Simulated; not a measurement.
# Mo4Ru: from a guess to a relaxed structure, part 2 of 4

Where does this trial cell of Mo4Ru go when cell and atoms are let free?

DFT PBE, scalar-relativistic, plane waves, PAW.

### Step 3. Rough relaxation on the coarse mesh

Changes to input.yaml since step 2:

```diff
@@ -24 +24,6 @@
   eigenvalues: true
+relax:
+  adjacent_minimum: "off"
+  f_tol: 0.04
+  max_steps: 70
+  cell: { stress_tol: 0.4 }
```

Launch:

```console
$ dft run input.yaml --threads 1 --pin off --max-ram 2560MiB --backend cpu --events-out ev --progress --plain --runs-dir out
```

What it wrote:

```text
Warning: RAYON_NUM_THREADS=1 ignored (pool sized by the plan → 1); use --threads N
Engine: dft, x86_64-unknown-linux-gnu
Pseudopotentials: kind: paw
Pseudopotential: Mo, paw, valence charge 14, recommended cutoff 420 eV (normal), Mo.paw
Pseudopotential: Ru, paw, valence charge 16, recommended cutoff 420 eV (normal), Ru.paw
Functional definition: PBE
  parameter kappa = 0.804
  parameter beta = 0.06672455060314922
  exchange = pbe_x(kappa = kappa, mu = beta*pi^2/3)
  correlation = pbe_c(beta = beta)
Crystal: 5 atoms, lattice volume = 102.223 Å³
Basis set: ecut = 420 eV, 1985 PW (Γ), exchange–correlation on 72×72×72 points (8 copies of the dense FFT grid, shifted against one another)
Bands: 44, of which v1, the nominal top of the filled ones, is band 36 counted from 1 (35 counted from 0)
Symmetry: 24 space group operations
Space group: I-43m (ITA 217), of the structure as read, at distance tolerance 4.7e-5 Å
k-points: 8 of 64 (time reversal used)
Non-local potential: Mo, projectors of the file, l = 0: 3, l = 1: 2, l = 2: 2, l = 3: 1
Non-local potential: Ru, projectors of the file, l = 0: 3, l = 1: 2, l = 2: 2, l = 3: 1
PAW form: soft (Blöchl's): semilocal exchange-correlation on the pseudo side does not see the compensation charge
PAW one-centre angular grid: Mo, 590 points (default); XC on 64 Gauss nodes
PAW one-centre angular grid: Ru, 590 points (default); XC on 64 Gauss nodes
Initial density: superposition of atomic densities (neutral atoms: chi_scale 0, normalization atom), corrected by the library's trained network
Initial wavefunctions: pseudopotential atomic-orbital guess
Functional: x = pbe(κ = 0.804, μ = 0.2195149727645171), c = pbe(β = 0.06672455060314922)
SCF iter   1: F=—  HF=-25660.847657 eV  |F-HF|=—  |Δ(HF+E_count)|=         —  Δρ=3.78e-2  dr2=6.71e-1  ethr=1.77e-3  ⟨swp⟩=6.8  Hψ=1535  notcnv=0
preconditioner: auto → Kerker (q_TF=auto, 2.573 Å⁻¹)  [metal: Δε(μ)=0.060 eV  Ē_g=5.368 eV  σ=0.100 eV  W_gap=0.32  n_scr=18 (ndim 8)  ℏωp=20.8 eV  f_vac=0.008  D(μ)=12.50/eV (n_scr^D=176)]
SCF iter   2: F=—  HF=-25660.781768 eV  |F-HF|=—  |Δ(HF+E_count)|=   6.59e-2  Δρ=1.88e-2  dr2=1.66e-1  ethr=9.32e-4  ⟨swp⟩=2.0  Hψ=453  notcnv=0  defer=12
SCF iter   3: F=—  HF=-25660.773855 eV  |F-HF|=—  |Δ(HF+E_count)|=   7.91e-3  Δρ=2.96e-3  dr2=5.22e-3  ethr=2.31e-4  ⟨swp⟩=2.1  Hψ=529  notcnv=0  defer=12
SCF iter   4: F=—  HF=-25660.776070 eV  |F-HF|=—  |Δ(HF+E_count)|=   2.21e-3  Δρ=8.49e-4  dr2=6.92e-4  ethr=7.25e-6  ⟨swp⟩=2.2  Hψ=600  notcnv=0  defer=12
SCF iter   5: F=—  HF=-25660.776273 eV  |F-HF|=—  |Δ(HF+E_count)|=   2.03e-4  Δρ=2.62e-4  dr2=4.57e-5  ethr=9.61e-7  ⟨swp⟩=2.0  Hψ=531  notcnv=0  defer=12
SCF iter   6: F=—  HF=-25660.776286 eV  |F-HF|=—  |Δ(HF+E_count)|=   1.36e-5  Δρ=5.65e-5  dr2=2.44e-6  ethr=6.35e-8  ⟨swp⟩=2.0  Hψ=467  notcnv=0  defer=12
SCF iter   7: F=—  HF=-25660.776289 eV  |F-HF|=—  |Δ(HF+E_count)|=   2.35e-6  Δρ=1.25e-5  dr2=1.65e-7  ethr=3.38e-9  ⟨swp⟩=2.0  Hψ=474  notcnv=0  defer=12
SCF iter   8: F=-25660.776289 eV  HF=-25660.776289 eV  |F-HF|=2.68e-9  |Δ(HF+E_count)|=   1.01e-7  Δρ=3.10e-6  dr2=1.03e-8  ethr=1.39e-10  ⟨swp⟩=9.4  Hψ=1275  notcnv=0
SCF 1 converged in 8 iterations: F = -25660.776289 eV  dr2 = 1.03e-8
relax step   1: F+E_penalty+E_count = -25660.77628874 eV  Δ(F+E_penalty+E_count) = +0.000e0 eV  max|allowed force component| = 2.205e1 eV/Å  Δτ_max = 0.0000 Å  P = +117.202 GPa  Ω = 102.223 Å³  (8 SCF iters, dr2 threshold 1.00e-7 eV, accepted)
Crystal: 5 atoms, lattice volume = 107.138 Å³
Basis set: ecut = 420 eV, 2093 PW (Γ), exchange–correlation on 72×72×72 points (8 copies of the dense FFT grid, shifted against one another)
Initial density: handed on by an earlier stage of this run
Initial wavefunctions: those handed on with the density
iter 1 solved again at ethr=2.11e-3 eV; its pass at ethr=3.10e-3 eV (dr2=1.52e0 eV) is discarded
SCF iter   1: F=—  HF=-25683.494463 eV  |F-HF|=—  |Δ(HF+E_count)|=         —  Δρ=3.72e-2  dr2=1.51e0  ethr=2.11e-3  ⟨swp⟩=1.0  Hψ=1748  notcnv=0
preconditioner: auto → Kerker (q_TF=auto, 2.553 Å⁻¹)  [metal: Δε(μ)=0.030 eV  Ē_g=4.153 eV  σ=0.100 eV  W_gap=0.17  n_scr=18 (ndim 8)  ℏωp=20.3 eV  f_vac=0.000  D(μ)=7.91/eV (n_scr^D=86)]
SCF iter   2: F=—  HF=-25683.301998 eV  |F-HF|=—  |Δ(HF+E_count)|=   1.92e-1  Δρ=1.58e-2  dr2=2.14e-1  ethr=2.10e-3  ⟨swp⟩=2.0  Hψ=536  notcnv=0
SCF iter   3: F=—  HF=-25683.272430 eV  |F-HF|=—  |Δ(HF+E_count)|=   2.96e-2  Δρ=4.28e-3  dr2=1.59e-2  ethr=2.97e-4  ⟨swp⟩=2.0  Hψ=574  notcnv=0  defer=9
SCF iter   4: F=—  HF=-25683.270760 eV  |F-HF|=—  |Δ(HF+E_count)|=   1.67e-3  Δρ=7.34e-4  dr2=7.90e-4  ethr=2.21e-5  ⟨swp⟩=2.0  Hψ=429  notcnv=0  defer=9
SCF iter   5: F=—  HF=-25683.270780 eV  |F-HF|=—  |Δ(HF+E_count)|=   1.92e-5  Δρ=2.03e-4  dr2=7.49e-5  ethr=1.10e-6  ⟨swp⟩=2.0  Hψ=417  notcnv=0  defer=9
SCF iter   6: F=—  HF=-25683.270768 eV  |F-HF|=—  |Δ(HF+E_count)|=   1.19e-5  Δρ=5.42e-5  dr2=3.41e-6  ethr=1.04e-7  ⟨swp⟩=2.0  Hψ=478  notcnv=0  defer=9
SCF iter   7: F=-25683.270769 eV  HF=-25683.270769 eV  |F-HF|=4.59e-8  |Δ(HF+E_count)|=   8.87e-7  Δρ=1.33e-5  dr2=2.03e-7  ethr=6.94e-10  ⟨swp⟩=9.9  Hψ=1547  notcnv=0
SCF 2 converged in 7 iterations: F = -25683.270769 eV  dr2 = 2.03e-7
relax step   2: F+E_penalty+E_count = -25683.27076868 eV  Δ(F+E_penalty+E_count) = -2.249e1 eV  max|allowed force component| = 9.105e0 eV/Å  Δτ_max = 0.1950 Å  P = +37.939 GPa  Ω = 107.138 Å³  energy of the carried Pulay correction = -3.321e-3 eV  (7 SCF iters, dr2 threshold 5.00e-7 eV, accepted)
Crystal: 5 atoms, lattice volume = 97.853 Å³
Basis set: ecut = 420 eV, 1961 PW (Γ), exchange–correlation on 72×72×72 points (8 copies of the dense FFT grid, shifted against one another)
iter 1 solved again at ethr=9.49e-4 eV; its pass at ethr=3.10e-3 eV (dr2=6.83e-1 eV) is discarded
SCF iter   1: F=—  HF=-25690.936973 eV  |F-HF|=—  |Δ(HF+E_count)|=         —  Δρ=2.96e-2  dr2=6.81e-1  ethr=9.49e-4  ⟨swp⟩=1.0  Hψ=1920  notcnv=0
preconditioner: auto → Kerker (q_TF=auto, 2.592 Å⁻¹)  [metal: Δε(μ)=0.032 eV  Ē_g=4.090 eV  σ=0.100 eV  W_gap=0.18  n_scr=18 (ndim 8)  ℏωp=21.2 eV  f_vac=0.000  D(μ)=6.11/eV (n_scr^D=54)]
SCF iter   2: F=—  HF=-25690.795121 eV  |F-HF|=—  |Δ(HF+E_count)|=   1.42e-1  Δρ=1.61e-2  dr2=1.83e-1  ethr=9.46e-4  ⟨swp⟩=2.5  Hψ=599  notcnv=0
SCF iter   3: F=—  HF=-25690.752394 eV  |F-HF|=—  |Δ(HF+E_count)|=   4.27e-2  Δρ=2.72e-3  dr2=4.33e-3  ethr=2.54e-4  ⟨swp⟩=2.2  Hψ=585  notcnv=0
SCF iter   4: F=—  HF=-25690.752529 eV  |F-HF|=—  |Δ(HF+E_count)|=   1.36e-4  Δρ=4.74e-4  dr2=1.74e-4  ethr=6.01e-6  ⟨swp⟩=2.4  Hψ=525  notcnv=0
SCF iter   5: F=—  HF=-25690.752554 eV  |F-HF|=—  |Δ(HF+E_count)|=   2.43e-5  Δρ=1.25e-4  dr2=1.13e-5  ethr=2.42e-7  ⟨swp⟩=2.0  Hψ=556  notcnv=0
SCF iter   6: F=—  HF=-25690.752557 eV  |F-HF|=—  |Δ(HF+E_count)|=   3.63e-6  Δρ=2.65e-5  dr2=8.44e-7  ethr=1.57e-8  ⟨swp⟩=2.1  Hψ=551  notcnv=0
SCF iter   7: F=-25690.752557 eV  HF=-25690.752557 eV  |F-HF|=1.01e-8  |Δ(HF+E_count)|=   7.99e-8  Δρ=7.27e-6  dr2=6.37e-8  ethr=6.94e-10  ⟨swp⟩=5.6  Hψ=1294  notcnv=0
SCF 3 converged in 7 iterations: F = -25690.752557 eV  dr2 = 6.37e-8
relax step   3: F+E_penalty+E_count = -25690.75255744 eV  Δ(F+E_penalty+E_count) = -7.482e0 eV  max|allowed force component| = 4.914e0 eV/Å  Δτ_max = 0.1942 Å  P = +22.415 GPa  Ω = 97.853 Å³  energy of the carried Pulay correction = +3.090e-3 eV  (7 SCF iters, dr2 threshold 5.00e-7 eV, accepted)
Crystal: 5 atoms, lattice volume = 90.878 Å³
Basis set: ecut = 420 eV, 1745 PW (Γ), exchange–correlation on 72×72×72 points (8 copies of the dense FFT grid, shifted against one another)
iter 1 solved again at ethr=1.05e-3 eV; its pass at ethr=3.10e-3 eV (dr2=7.59e-1 eV) is discarded
SCF iter   1: F=—  HF=-25694.763743 eV  |F-HF|=—  |Δ(HF+E_count)|=         —  Δρ=3.38e-2  dr2=7.64e-1  ethr=1.05e-3  ⟨swp⟩=1.0  Hψ=1634  notcnv=0
preconditioner: auto → Resta (q_TF=auto, 2.624 Å⁻¹)  ε∞=29.6  [insulator: Δε(μ)=0.143 eV  Ē_g=4.122 eV  σ=0.100 eV  W_gap=0.66  n_scr=18 (ndim 8)  ℏωp=22.0 eV  f_vac=0.000  D(μ)=6.73/eV (n_scr^D=78)  ε∞_Penn≈29.6]
SCF iter   2: F=—  HF=-25694.633913 eV  |F-HF|=—  |Δ(HF+E_count)|=   1.30e-1  Δρ=1.84e-2  dr2=1.92e-1  ethr=1.05e-3  ⟨swp⟩=2.0  Hψ=448  notcnv=0
preconditioner: auto → Kerker (q_TF=auto, 2.624 Å⁻¹)  [metal: Δε(μ)=0.096 eV  Ē_g=4.117 eV  σ=0.100 eV  W_gap=0.42  n_scr=18 (ndim 8)  ℏωp=22.0 eV  f_vac=0.000  D(μ)=6.41/eV (n_scr^D=78)]
SCF iter   3: F=—  HF=-25694.600103 eV  |F-HF|=—  |Δ(HF+E_count)|=   3.38e-2  Δρ=3.07e-3  dr2=4.35e-3  ethr=2.66e-4  ⟨swp⟩=2.2  Hψ=607  notcnv=0
SCF iter   4: F=—  HF=-25694.600684 eV  |F-HF|=—  |Δ(HF+E_count)|=   5.81e-4  Δρ=4.40e-4  dr2=1.09e-4  ethr=6.03e-6  ⟨swp⟩=3.0  Hψ=632  notcnv=0
SCF iter   5: F=—  HF=-25694.600721 eV  |F-HF|=—  |Δ(HF+E_count)|=   3.66e-5  Δρ=1.01e-4  dr2=7.11e-6  ethr=1.51e-7  ⟨swp⟩=2.0  Hψ=577  notcnv=0
SCF iter   6: F=—  HF=-25694.600722 eV  |F-HF|=—  |Δ(HF+E_count)|=   1.74e-6  Δρ=2.57e-5  dr2=6.89e-7  ethr=6.94e-10  ⟨swp⟩=6.6  Hψ=1498  notcnv=0
SCF iter   7: F=-25694.600722 eV  HF=-25694.600722 eV  |F-HF|=3.07e-9  |Δ(HF+E_count)|=   4.84e-8  Δρ=5.24e-6  dr2=1.97e-8  ethr=6.94e-10  ⟨swp⟩=4.0  Hψ=1075  notcnv=0
SCF 4 converged in 7 iterations: F = -25694.600722 eV  dr2 = 1.97e-8
relax step   4: F+E_penalty+E_count = -25694.60072240 eV  Δ(F+E_penalty+E_count) = -3.848e0 eV  max|allowed force component| = 2.254e0 eV/Å  Δτ_max = 0.1983 Å  P = +16.909 GPa  Ω = 90.878 Å³  energy of the carried Pulay correction = +8.313e-3 eV  (7 SCF iters, dr2 threshold 5.00e-7 eV, accepted)
Crystal: 5 atoms, lattice volume = 96.058 Å³
Basis set: ecut = 420 eV, 1865 PW (Γ), exchange–correlation on 72×72×72 points (8 copies of the dense FFT grid, shifted against one another)
iter 1 solved again at ethr=1.39e-3 eV; its pass at ethr=3.10e-3 eV (dr2=1.00e0 eV) is discarded
SCF iter   1: F=—  HF=-25696.312166 eV  |F-HF|=—  |Δ(HF+E_count)|=         —  Δρ=3.37e-2  dr2=9.96e-1  ethr=1.39e-3  ⟨swp⟩=1.0  Hψ=1654  notcnv=0
preconditioner: auto → Kerker (q_TF=auto, 2.600 Å⁻¹)  [metal: Δε(μ)=0.073 eV  Ē_g=3.770 eV  σ=0.100 eV  W_gap=0.40  n_scr=18 (ndim 8)  ℏωp=21.4 eV  f_vac=0.000  D(μ)=8.52/eV (n_scr^D=86)]
SCF iter   2: F=—  HF=-25696.199939 eV  |F-HF|=—  |Δ(HF+E_count)|=   1.12e-1  Δρ=1.84e-2  dr2=2.48e-1  ethr=1.38e-3  ⟨swp⟩=2.1  Hψ=444  notcnv=0
SCF iter   3: F=—  HF=-25696.174199 eV  |F-HF|=—  |Δ(HF+E_count)|=   2.57e-2  Δρ=3.20e-3  dr2=4.94e-3  ethr=3.45e-4  ⟨swp⟩=2.4  Hψ=603  notcnv=0  defer=1
SCF iter   4: F=—  HF=-25696.175186 eV  |F-HF|=—  |Δ(HF+E_count)|=   9.88e-4  Δρ=5.83e-4  dr2=3.75e-4  ethr=6.86e-6  ⟨swp⟩=2.8  Hψ=679  notcnv=0  defer=1
SCF iter   5: F=—  HF=-25696.175207 eV  |F-HF|=—  |Δ(HF+E_count)|=   2.02e-5  Δρ=2.23e-4  dr2=6.28e-5  ethr=5.21e-7  ⟨swp⟩=2.0  Hψ=440  notcnv=0  defer=1
SCF iter   6: F=—  HF=-25696.175203 eV  |F-HF|=—  |Δ(HF+E_count)|=   3.72e-6  Δρ=4.38e-5  dr2=1.72e-6  ethr=8.72e-8  ⟨swp⟩=1.9  Hψ=389  notcnv=0  defer=1
SCF iter   7: F=-25696.175203 eV  HF=-25696.175203 eV  |F-HF|=1.15e-8  |Δ(HF+E_count)|=   1.97e-8  Δρ=8.49e-6  dr2=7.43e-8  ethr=6.94e-10  ⟨swp⟩=6.2  Hψ=1392  notcnv=0
SCF 5 converged in 7 iterations: F = -25696.175203 eV  dr2 = 7.43e-8
relax step   5: F+E_penalty+E_count = -25696.17520301 eV  Δ(F+E_penalty+E_count) = -1.574e0 eV  max|allowed force component| = 1.152e-1 eV/Å  Δτ_max = 0.2000 Å  P = -2.763 GPa  Ω = 96.058 Å³  energy of the carried Pulay correction = +4.399e-3 eV  (7 SCF iters, dr2 threshold 5.00e-7 eV, accepted)
Crystal: 5 atoms, lattice volume = 94.528 Å³
iter 1 solved again at ethr=4.18e-6 eV; its pass at ethr=3.10e-3 eV (dr2=3.01e-3 eV) is discarded
SCF iter   1: F=—  HF=-25696.196520 eV  |F-HF|=—  |Δ(HF+E_count)|=         —  Δρ=2.51e-3  dr2=3.04e-3  ethr=4.18e-6  ⟨swp⟩=2.4  Hψ=1736  notcnv=0
preconditioner: auto → Kerker (q_TF=auto, 2.607 Å⁻¹)  [metal: Δε(μ)=0.069 eV  Ē_g=3.852 eV  σ=0.100 eV  W_gap=0.37  n_scr=18 (ndim 8)  ℏωp=21.6 eV  f_vac=0.000  D(μ)=9.25/eV (n_scr^D=134)]
SCF iter   2: F=—  HF=-25696.196179 eV  |F-HF|=—  |Δ(HF+E_count)|=   3.41e-4  Δρ=1.47e-3  dr2=1.01e-3  ethr=4.18e-6  ⟨swp⟩=1.0  Hψ=352  notcnv=0
SCF iter   3: F=—  HF=-25696.196097 eV  |F-HF|=—  |Δ(HF+E_count)|=   8.20e-5  Δρ=1.56e-4  dr2=1.28e-5  ethr=1.40e-6  ⟨swp⟩=2.1  Hψ=561  notcnv=0
SCF iter   4: F=—  HF=-25696.196104 eV  |F-HF|=—  |Δ(HF+E_count)|=   6.26e-6  Δρ=3.49e-5  dr2=5.72e-7  ethr=1.78e-8  ⟨swp⟩=2.4  Hψ=645  notcnv=0
iter 5 did not close the SCF: its close was put off for the readings that it lacked (scf_convergence_deferred on its scf_iter line)
SCF iter   5: F=-25696.196104 eV  HF=-25696.196104 eV  |F-HF|=1.22e-8  |Δ(HF+E_count)|=   3.74e-7  Δρ=5.90e-6  dr2=1.69e-8  ethr=7.95e-10  ⟨swp⟩=2.0  Hψ=559  notcnv=0
SCF iter   6: F=-25696.196104 eV  HF=-25696.196104 eV  |F-HF|=2.22e-10  |Δ(HF+E_count)|=   1.36e-8  Δρ=1.17e-6  dr2=8.37e-10  ethr=2.34e-11  ⟨swp⟩=2.0  Hψ=978  notcnv=0
SCF 6 converged in 6 iterations: F = -25696.196104 eV  dr2 = 8.37e-10
relax step   6: F+E_penalty+E_count = -25696.19610406 eV  Δ(F+E_penalty+E_count) = -2.090e-2 eV  max|allowed force component| = 2.062e-3 eV/Å  Δτ_max = 0.0163 Å  P = +0.024 GPa  Ω = 94.528 Å³  energy of the carried Pulay correction = +5.533e-3 eV  (6 SCF iters, dr2 threshold 5.00e-7 eV, accepted)
Initial wavefunctions: pseudopotential atomic-orbital guess (no wavefunctions were taken with the density)
iter 1 solved again at ethr=6.79e-8 eV; its pass at ethr=3.10e-3 eV (dr2=4.89e-5 eV) is discarded
SCF iter   1: F=—  HF=-25696.193867 eV  |F-HF|=—  |Δ(HF+E_count)|=         —  Δρ=1.91e-4  dr2=5.20e-6  ethr=6.79e-8  ⟨swp⟩=3.9  Hψ=2259  notcnv=0
preconditioner: auto → Kerker (q_TF=auto, 2.607 Å⁻¹)  [metal: Δε(μ)=0.069 eV  Ē_g=3.851 eV  σ=0.100 eV  W_gap=0.37  n_scr=18 (ndim 8)  ℏωp=21.6 eV  f_vac=0.000  D(μ)=9.30/eV (n_scr^D=134)]
SCF iter   2: F=—  HF=-25696.193870 eV  |F-HF|=—  |Δ(HF+E_count)|=   3.56e-6  Δρ=1.00e-4  dr2=1.36e-6  ethr=7.22e-9  ⟨swp⟩=1.0  Hψ=352  notcnv=0
SCF iter   3: F=—  HF=-25696.193871 eV  |F-HF|=—  |Δ(HF+E_count)|=   7.35e-7  Δρ=5.79e-6  dr2=7.76e-9  ethr=1.88e-9  ⟨swp⟩=2.1  Hψ=590  notcnv=0
iter 4 did not close the SCF: its close was put off for the readings that it lacked (scf_convergence_deferred on its scf_iter line)
SCF iter   4: F=-25696.193871 eV  HF=-25696.193871 eV  |F-HF|=5.82e-11  |Δ(HF+E_count)|=   6.76e-9  Δρ=8.65e-7  dr2=3.13e-10  ethr=1.08e-11  ⟨swp⟩=2.0  Hψ=500  notcnv=0
iter 5 did not close the SCF: its close was put off for the readings that it lacked (scf_convergence_deferred on its scf_iter line)
SCF iter   5: F=-25696.193871 eV  HF=-25696.193871 eV  |F-HF|=1.09e-11  |Δ(HF+E_count)|=  1.16e-10  Δρ=2.16e-7  dr2=2.06e-11  ethr=1.00e-12  ⟨swp⟩=2.2  Hψ=484  notcnv=0
SCF iter   6: F=-25696.193871 eV  HF=-25696.193871 eV  |F-HF|=3.64e-12  |Δ(HF+E_count)|=  3.64e-12  Δρ=2.52e-8  dr2=4.96e-13  ethr=1.00e-12  ⟨swp⟩=2.1  Hψ=837  notcnv=0
SCF 7 converged in 6 iterations: F = -25696.193871 eV  dr2 = 4.96e-13
relax step   7: F+E_penalty+E_count = -25696.19387103 eV  Δ(F+E_penalty+E_count) = +2.233e-3 eV  max|allowed force component| = 2.066e-3 eV/Å  Δτ_max = 0.0000 Å  P = -0.043 GPa  Ω = 94.528 Å³  stress off target by 4.33e-2 GPa  SCF on the basis re-selected at this cell (its energy is not comparable with the rows above)  (6 SCF iters)
basis re-selected at this cell: Δ(F+E_penalty+E_count) = +2.233e-3 eV, ΔP = -0.067 GPa vs the last step (what re-selecting the basis moved, of the pressure what is left beyond the Pulay correction that the steps carried, after the strain that the cell walked since its last selection, with what the two solves' SCF thresholds leave and, on support functions, any second-order correction that the steps lacked; it is no measure of the basis error at this ecutwfc). This SCF's stress stands 4.33e-2 GPa from its target on what of the cell is left free (relax.cell.stress_tol is 4.00e-1 GPa) and its largest allowed force component is 2.07e-3 eV/Å (relax.f_tol is 4.00e-2 eV/Å): within both
SCF converged after 6 iterations
Free energy (F): -25696.193871 eV
Harris-Foulkes:  -25696.193871 eV  (|F-HF|=3.64e-12)
Internal energy: -25696.147365 eV  (E = F + TS)
E sigma→0 (E₀):  -25696.170618 eV
Entropy (-TS):   -0.046506 eV (-9.301 meV/atom)
Fermi energy:    16.668892 eV
--- Per-component energies (eV) ---
  E_band       = -629.811651
  E_kinetic    = 2273.658181
  E_local      = -6229.816349  (includes V_loc(G=0)·N_el)
  E_nonlocal   = 920.767598
  E_hartree    = 2176.570304
  E_xc         = -918.616082
  E_vxc        = -1147.305650  (∫ρ·V_xc dr)
  E_paw        = -16267.648542  (= ΣΔE_a)
  E_vpaw       = -800.255993  (= ΣTr[D̂ρ^β])
  E_aug_tail   = -0.000012  (compensation charges beyond the density's cutoff)
  E_ewald      = -7651.062463
  E_smearing   = -0.046506  (= −TS)
  E_closure    = 0.000000  (closes the sum)
  Σ components = -25696.193871   (vs F -25696.193871, Δ=0.00e0)
--- Forces (eV/Å), atoms counted from 1 ---
  atom   1  Mo     0.00206563    -0.00206563     0.00206563
  atom   2  Mo    -0.00206563    -0.00206563    -0.00206563
  atom   3  Mo     0.00206563     0.00206563    -0.00206563
  atom   4  Mo    -0.00206563     0.00206563     0.00206563
  atom   5  Ru    -0.00000000    -0.00000000     0.00000000
  max |Σ_I F_I| component: 1.72e-18 eV/Å
--- Stress (GPa, compression-positive) ---
       -0.043337       0.000000      -0.000000
        0.000000      -0.043337      -0.000000
       -0.000000      -0.000000      -0.043337
  P = ⅓ Tr σ = -0.0433 GPa (-0.433 kbar)
--- Band table (eV; the first three rows and the last of 8) ---
  k-point 0: bands = ["-56.7829", "-44.4826", "-44.3614", "-44.3614", "-44.3614", "-26.9316", "-26.9316", "-26.9316", "-18.7342", "-18.7342", "-18.7342", "-18.7306", "-18.7306", "-18.7306", "-18.2197", "-18.2197", "-18.2197", "-18.2105", "-18.0990", "-18.0990", "10.1099", "10.8261", "10.8261", "11.1887", "11.1887", "11.1887", "12.4457", "13.3129", "13.3129", "15.3825", "15.3825", "15.3825", "17.3182", "17.3182", "17.3182", "17.5860", "17.5860", "18.6083", "18.6083", "18.6083", "20.0605", "20.0605", "20.0605", "20.3982"]
  k-point 1: bands = ["-56.7826", "-44.4662", "-44.3804", "-44.3622", "-44.3617", "-26.9311", "-26.9137", "-26.8971", "-18.7702", "-18.7331", "-18.6798", "-18.6683", "-18.6609", "-18.6415", "-18.3189", "-18.2983", "-18.2943", "-18.2092", "-18.1922", "-18.1307", "10.7204", "11.2508", "11.3427", "11.4311", "11.6227", "11.9372", "12.9818", "13.6982", "13.7453", "14.9778", "15.4224", "15.9094", "15.9393", "16.6205", "16.7586", "17.0400", "17.1067", "17.8813", "18.0006", "18.1279", "18.2573", "18.3887", "18.4889", "18.7058"]
  k-point 2: bands = ["-56.7822", "-44.4274", "-44.4218", "-44.3631", "-44.3619", "-26.9305", "-26.8957", "-26.8621", "-18.8108", "-18.7338", "-18.5583", "-18.5286", "-18.4907", "-18.4844", "-18.4756", "-18.4617", "-18.4228", "-18.4114", "-18.1810", "-18.1738", "11.0358", "11.7029", "11.9806", "12.2422", "12.9072", "13.2646", "13.8276", "13.9500", "14.3889", "14.4140", "15.0069", "15.1629", "15.4177", "15.4760", "15.7759", "16.1289", "16.5348", "17.1687", "17.2859", "17.4443", "17.6394", "17.6724", "17.7561", "17.9896"]
  k-point 7: bands = ["-56.7816", "-44.4268", "-44.4268", "-44.4268", "-44.2995", "-26.8612", "-26.8612", "-26.8612", "-18.9525", "-18.8138", "-18.8138", "-18.7334", "-18.7334", "-18.7334", "-18.2273", "-18.2273", "-18.2273", "-18.1500", "-18.1500", "-18.1500", "13.1053", "13.1053", "13.1053", "13.2247", "13.2247", "13.8923", "13.8923", "13.8923", "13.9524", "13.9524", "13.9524", "13.9735", "13.9735", "13.9735", "15.4836", "16.5632", "16.5632", "16.5632", "16.8880", "16.8880", "16.8880", "17.5842", "17.5842", "18.3943"]
--- Relaxed structure (6 steps of the walk, 6 accepted, 1 SCFs on fresh bases) ---
  F+E_penalty+E_count = -25696.19387103 eV   max|allowed force component| = 2.066e-3 eV/Å   (the final SCF, on the basis selected at the relaxed cell)
  cell:  # Å, volume = 94.5277 Å³
    - [-2.8696770262043674, 2.8696770262043674, 2.8696770262043674]
    - [2.8696770262043674, -2.8696770262043674, 2.8696770262043674]
    - [2.8696770262043674, 2.8696770262043674, -2.8696770262043674]
  atoms:
    - { symbol: Mo, position: [5.551115123125783e-17, 0.49994744346251674, 5.551115123125783e-17] }
    - { symbol: Mo, position: [0.5000525565374833, 0.5000525565374833, 0.5000525565374833] }
    - { symbol: Mo, position: [0.0, 0.0, 0.49994744346251674] }
    - { symbol: Mo, position: [0.4999474434625167, 0.0, -5.551115123125783e-17] }
    - { symbol: Ru, position: [-2.3557364296285625e-18, -5.241513555923552e-18, -2.8857771262949886e-18] }
```

Wall time 55 s (1 thread of Intel Xeon at 2.50GHz (Skylake/Cascade Lake), shared host); peak memory 0.37 GiB.

Step by step:

| step | energy from step 1 (eV/cell) | largest force component (eV/Å) | pressure (GPa) | volume (Å³) |
| --- | --- | --- | --- | --- |
| 1 | 0.0000 | 22.0548 | 117.20 | 102.22 |
| 2 | -22.4945 | 9.1046 | 37.94 | 107.14 |
| 3 | -29.9763 | 4.9137 | 22.41 | 97.85 |
| 4 | -33.8244 | 2.2545 | 16.91 | 90.88 |
| 5 | -35.3989 | 0.1152 | -2.76 | 96.06 |
| 6 | -35.4198 | 0.0021 | 0.02 | 94.53 |
| 7 | -35.4176 | 0.0021 | -0.04 | 94.53 |

Step 1 is the start. Step 7 repeats the geometry before it on a plane-wave basis chosen anew for that cell, so its energy need not be comparable with the rows above.

Lengths and angles in the start's conventional setting:

|  | before | after | change |
| --- | --- | --- | --- |
| a (Å) | 5.891 | 5.739 | -2.6 % |
| b (Å) | 5.891 | 5.739 | -2.6 % |
| c (Å) | 5.891 | 5.739 | -2.6 % |
| volume (Å³/atom) | 20.44 | 18.91 | -7.5 % |
| shortest distance (Å) | 1.747 | 2.485 | +42.2 % |
| space group (0.01 Å) | I-43m | Im-3m | changed |

(Continued in part 3 of 4.)
